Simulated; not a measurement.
**CO on a InP(001) slab cut from the P6_3mc phase: a probe moved over the surface at fixed height**

A grid of calculations on CO on a InP(001) slab cut from the P6_3mc phase (8 atoms of substrate and one adsorbate in a 1 × 1 cell), to see where the energy is lowest and how it rises around there.

Program: an electronic-structure code. Level of theory: DFT PBE+D3(BJ), scalar-relativistic, plane waves, PAW. These are calculated values, not measurements.

2 further runs of the same task are left out: 1 that didn't finish, 1 set aside as unsound or not needed. Runs told in other sessions of the task aren't counted.

## 1. The structure to begin with

Symmetry: P6_3mc, No. 186, hexagonal system. Conventional cell: a = 4.159 Å, b = 4.159 Å, c = 6.832 Å, α = 90.00°, β = 90.00°, γ = 120.00°. In (site symmetry 3m) has 4 P at 2.55 to 2.56 Å in its first shell of neighbours. Around P (site symmetry 3m) lie 4 In at 2.55 to 2.56 Å.

Structure file:

```xyz
4
Lattice="4.1592 0.0000 0.0000 -2.0796 3.6020 0.0000 0.0000 0.0000 6.8323" Properties=species:S:1:pos:R:3 pbc="T T T"
In    2.0796    1.2007    3.4185
In    0.0000    2.4013    0.0023
P     2.0796    1.2007    5.9760
P     0.0000    2.4013    2.5599
```

It goes back to an entry of the Materials Project, which need not be the stable form.

It is the result of an earlier relaxation at this level (volume 25.59 Å³/atom; gap on the mesh: 0.68 eV).

## 2. The grid

Atoms count from 1 in the order of the input.

CO (O end down) is moved over the surface cell at a fixed height above a rigid substrate; the origin of the map has the adsorbate above In8; the height is held at 3.60 Å.

- position of O9 along the first surface vector, from above In8: 6 values from 0.000 to 0.833, periodic
- position of O9 along the second surface vector, from above In8: 6 values from 0.000 to 0.833, periodic

Nothing else is relaxed. Points are written as (first, second).

The two vectors of the plane (Å): (4.159, 0.000, 0.000); (-2.080, 3.602, 0.000).

Of the runs on the grid, 8 are shown in the steps below; the others differ only in the two coordinates.

## 3. The run at (0/6, 0/6) of the map's two axes

The cell repeats along c, and a dipole correction in the vacuum removes the field between the copies.

Input file input.yaml:

```yaml
crystal:
  lattice:
    - [4.15918628, 0.0, 0.0]
    - [-2.07959314, 3.6019609775, 0.0]
    - [0.0, 0.0, 29.8784374348]
  atoms:
    - { symbol: P, position: [0.3333333333, 0.6666666667, 0.1338758096] }
    - { symbol: In, position: [0.6666666667, 0.3333333333, 0.1626122984] }
    - { symbol: P, position: [0.6666666667, 0.3333333333, 0.2482115299] }
    - { symbol: In, position: [0.3333333333, 0.6666666667, 0.2769480187] }
    - { symbol: P, position: [0.3333333333, 0.6666666667, 0.3642952808] }
    - { symbol: In, position: [0.6666666667, 0.3333333333, 0.3912236504] }
    - { symbol: P, position: [0.6666666667, 0.3333333333, 0.4796780802] }
    - { symbol: In, position: [0.3333333333, 0.6666666667, 0.5063329522] }
    - { symbol: O, position: [0.3333333333, 0.6666666667, 0.6268211808] }
    - { symbol: C, position: [0.3333333333, 0.6666666667, 0.6653104761] }
basis:
  ecutwfc: 420
kpoints:
  mp_grid: { grid: [9, 9, 1] }
hamiltonian:
  xc: pbe
  pseudopotentials: { kind: paw, paw: { folder: soft_1 } }
  dispersion: d3bj
scf:
  occupations: { method: gaussian, width: 0.05 }
output:
  forces: true
  eigenvalues: true
efield:
  axis: 3
  dipole_correction: true
  ramp_width: 0.04
```

Command:

```
> dft run input.yaml --threads 1 --pin off --max-ram 3072MiB --backend cpu --events-out ev --progress --plain --runs-dir out
```

What it wrote, cut to the lines that bear on the results:

```text
Warning: RAYON_NUM_THREADS=1 ignored (pool sized by the plan → 1); use --threads N
[...]
Pseudopotentials: kind: paw
Pseudopotential: P, paw, valence charge 5, recommended cutoff 420 eV (normal), <dir>
Pseudopotential: In, paw, valence charge 13, recommended cutoff 420 eV (normal), <dir>
Pseudopotential: O, paw, valence charge 6, recommended cutoff 420 eV (normal), <dir>
Pseudopotential: C, paw, valence charge 4, recommended cutoff 420 eV (normal), <dir>
Functional definition: PBE
[...]
Crystal: 10 atoms, lattice volume = 447.616 Å³
Basis set: ecut = 420 eV, 8601 PW (Γ), exchange–correlation on 60×60×400 points (8 copies of the dense FFT grid, shifted against one another)
Bands: 51, of which v1, the nominal top of the filled ones, is band 41 counted from 1 (40 counted from 0)
Symmetry: 6 space group operations
Space group: P3m1 (ITA 156), of the structure as read, at distance tolerance 7.6e-5 Å
k-points: 12 of 81 (time reversal used)
[...]
SCF iter   1: F=—  HF=-26236.304973 eV  |F-HF|=—  |Δ(HF+E_count)|=         —  Δρ=3.99e-2  dr2=2.41e1  ethr=3.10e-3  p=0.000 e·Å  D=2.76e-8 V/Å  ΔV_dip=-0.00 eV  dr2_dipole=1.27e1  V_vac-E_F(+/−)=6.09/6.09 eV  ⟨swp⟩=9.8  Hψ=3025  notcnv=0
[...]
SCF iter  27: F=-26232.773149 eV  HF=-26232.773149 eV  |F-HF|=1.61e-8  |Δ(HF+E_count)|=   7.09e-8  Δρ=2.45e-6  dr2=4.49e-8  ethr=1.22e-10  p=0.222 e·Å  D=8.99e-2 V/Å  ΔV_dip=-2.69 eV  dr2_dipole=2.64e-9  V_vac-E_F(+/−)=3.44/6.13 eV  ⟨swp⟩=22.4  Hψ=4348  notcnv=0
[...]
SCF converged after 27 iterations
Free energy (F): -26232.773149 eV
[...]
E sigma→0 (E₀):  -26232.769009 eV
Entropy (-TS):   -0.008280 eV (-0.828 meV/atom)
Fermi energy:    1.414253 eV
Dipole field:    D = 0.089866 V/Å  (p = 0.222301 e·Å, saw-weighted, corrected)
Work function:   Φ+ = 3.4459 eV   Φ− = 6.1310 eV
Levels:          The Fermi level and band energies are counted from a zero that moves with the ramp; work functions are not
[...]
--- Forces (eV/Å), atoms counted from 1 ---
  atom   1  P      0.00000000    -0.00000000     0.05075863
  atom   2  In    -0.00000000     0.00000000    -0.50085750
  atom   3  P      0.00000000     0.00000000     0.67771545
  atom   4  In     0.00000000    -0.00000000    -0.23125253
  atom   5  P      0.00000000    -0.00000000     0.01670670
  atom   6  In     0.00000000     0.00000000    -0.02050192
  atom   7  P      0.00000000     0.00000000     0.01322367
  atom   8  In     0.00000000    -0.00000000    -0.03697151
[...]
--- Band table (eV; the first three rows and the last of 12) ---
[...]
```

Run time: 61 s. Hardware: 1 thread of Arm Neoverse V2, shared host; peak memory 0.62 GiB.

Read from this run: work function 3.45 eV (top face), 6.13 eV (bottom face); dipole along +c 0.222 e·Å per cell.

## 4. Grid point (0/6, 2/6) of the map's two axes

input.yaml: that of step 3 with these lines changed.

```diff
@@ -14,4 +14,4 @@
     - { symbol: In, position: [0.3333333333, 0.6666666667, 0.5063329522] }
-    - { symbol: O, position: [0.3333333333, 0.6666666667, 0.6268211808] }
-    - { symbol: C, position: [0.3333333333, 0.6666666667, 0.6653104761] }
+    - { symbol: O, position: [0.3333333333, 1.0, 0.6268211808] }
+    - { symbol: C, position: [0.3333333333, 1.0, 0.6653104761] }
 basis:
```

Command:

```
> dft run input.yaml --threads 1 --pin off --max-ram 3072MiB --backend cpu --events-out ev --progress --plain --runs-dir out
```

What it wrote, cut to the lines that bear on the results:

```text
Warning: RAYON_NUM_THREADS=1 ignored (pool sized by the plan → 1); use --threads N
[...]
[... 6 set-up lines as earlier in the session ...]
[...]
Crystal: 10 atoms, lattice volume = 447.616 Å³
Basis set: ecut = 420 eV, 8601 PW (Γ), exchange–correlation on 60×60×400 points (8 copies of the dense FFT grid, shifted against one another)
Bands: 51, of which v1, the nominal top of the filled ones, is band 41 counted from 1 (40 counted from 0)
Symmetry: 1 space group operations
Space group: P1 (ITA 1), of the structure as read, at distance tolerance 7.6e-5 Å
[...]
SCF converged after 28 iterations
Free energy (F): -26232.793850 eV
[...]
E sigma→0 (E₀):  -26232.789569 eV
Entropy (-TS):   -0.008562 eV (-0.856 meV/atom)
Fermi energy:    1.292240 eV
Dipole field:    D = 0.077486 V/Å  (p = 0.191676 e·Å, saw-weighted, corrected)
Work function:   Φ+ = 3.8169 eV   Φ− = 6.1320 eV
Levels:          The Fermi level and band energies are counted from a zero that moves with the ramp; work functions are not
[...]
--- Forces (eV/Å), atoms counted from 1 ---
  atom   1  P     -0.00118028     0.00001225     0.04872898
  atom   2  In    -0.00050651    -0.00049720    -0.49638856
  atom   3  P      0.00152585     0.00117639     0.67281863
  atom   4  In    -0.00061741    -0.00064901    -0.22720295
  atom   5  P     -0.00075226    -0.00025225     0.01338997
  atom   6  In    -0.00390216    -0.00332882    -0.01018995
  atom   7  P     -0.00176843    -0.00254723     0.01520723
  atom   8  In     0.01529240    -0.00470252     0.01047665
[...]
--- Band table (eV; the first three rows and the last of 41) ---
[...]
```

Wall time 3.5 min (1 thread of Arm Neoverse V2, shared host); peak memory 0.95 GiB.

From the log: work function 3.82 eV (top face), 6.13 eV (bottom face); dipole along +c 0.192 e·Å per cell.

## 5. Point (2/6, 4/6) of the map's two axes

input.yaml: that of step 4 with these lines changed.

```diff
@@ -14,4 +14,4 @@
     - { symbol: In, position: [0.3333333333, 0.6666666667, 0.5063329522] }
-    - { symbol: O, position: [0.3333333333, 1.0, 0.6268211808] }
-    - { symbol: C, position: [0.3333333333, 1.0, 0.6653104761] }
+    - { symbol: O, position: [0.6666666667, 1.3333333333, 0.6268211808] }
+    - { symbol: C, position: [0.6666666667, 1.3333333333, 0.6653104761] }
 basis:
```

Command:

```
> dft run input.yaml --threads 1 --pin off --max-ram 3072MiB --backend cpu --events-out ev --progress --plain --runs-dir out
```

What it wrote, cut to the lines that bear on the results:

```text
[...]
SCF converged after 24 iterations
Free energy (F): -26232.798438 eV
[...]
E sigma→0 (E₀):  -26232.794202 eV
Entropy (-TS):   -0.008471 eV (-0.847 meV/atom)
Fermi energy:    1.262543 eV
Dipole field:    D = 0.074603 V/Å  (p = 0.184543 e·Å, saw-weighted, corrected)
Work function:   Φ+ = 3.9014 eV   Φ− = 6.1304 eV
Levels:          The Fermi level and band energies are counted from a zero that moves with the ramp; work functions are not
[...]
--- Forces (eV/Å), atoms counted from 1 ---
  atom   1  P      0.00000000    -0.00000000     0.04837570
  atom   2  In    -0.00000000     0.00000000    -0.49431778
  atom   3  P      0.00000000     0.00000000     0.66937193
  atom   4  In    -0.00000000    -0.00000000    -0.22347840
  atom   5  P      0.00000000    -0.00000000     0.00961402
  atom   6  In     0.00000000     0.00000000    -0.00303857
  atom   7  P      0.00000000     0.00000000     0.00787845
  atom   8  In     0.00000000    -0.00000000     0.02297861
[...]
--- Band table (eV; the first three rows and the last of 12) ---
[...]
```

Run time: 55 s. Hardware: 1 thread of Arm Neoverse V2, shared host; peak memory 0.62 GiB.

This gives work function 3.90 eV (top face), 6.13 eV (bottom face); dipole along +c 0.185 e·Å per cell.

## 6. The run at (4/6, 2/6) of the map's two axes

input.yaml: that of step 5 with these lines changed.

```diff
@@ -14,4 +14,4 @@
     - { symbol: In, position: [0.3333333333, 0.6666666667, 0.5063329522] }
-    - { symbol: O, position: [0.6666666667, 1.3333333333, 0.6268211808] }
-    - { symbol: C, position: [0.6666666667, 1.3333333333, 0.6653104761] }
+    - { symbol: O, position: [1.0, 1.0, 0.6268211808] }
+    - { symbol: C, position: [1.0, 1.0, 0.6653104761] }
 basis:
```

Command:

```
> dft run input.yaml --threads 1 --pin off --max-ram 3072MiB --backend cpu --events-out ev --progress --plain --runs-dir out
```

What it wrote, cut to the lines that bear on the results:

```text
[...]
SCF converged after 24 iterations
Free energy (F): -26232.801357 eV
[...]
E sigma→0 (E₀):  -26232.797163 eV
Entropy (-TS):   -0.008388 eV (-0.839 meV/atom)
Fermi energy:    1.268532 eV
Dipole field:    D = 0.075145 V/Å  (p = 0.185885 e·Å, saw-weighted, corrected)
Work function:   Φ+ = 3.8834 eV   Φ− = 6.1286 eV
Levels:          The Fermi level and band energies are counted from a zero that moves with the ramp; work functions are not
[...]
--- Forces (eV/Å), atoms counted from 1 ---
  atom   1  P      0.00000000    -0.00000000     0.04847053
  atom   2  In     0.00000000     0.00000000    -0.49500732
  atom   3  P      0.00000000     0.00000000     0.67070198
  atom   4  In    -0.00000000    -0.00000000    -0.22470369
  atom   5  P      0.00000000    -0.00000000     0.01082928
  atom   6  In     0.00000000     0.00000000    -0.00824050
  atom   7  P      0.00000000     0.00000000     0.01747150
  atom   8  In     0.00000000    -0.00000000     0.02626661
[...]
--- Band table (eV; the first three rows and the last of 12) ---
[...]
```

Run time: 54 s. Hardware: 1 thread of Arm Neoverse V2, shared host; peak memory 0.62 GiB.

This gives work function 3.88 eV (top face), 6.13 eV (bottom face); dipole along +c 0.186 e·Å per cell.

[end of part 1 of 2]
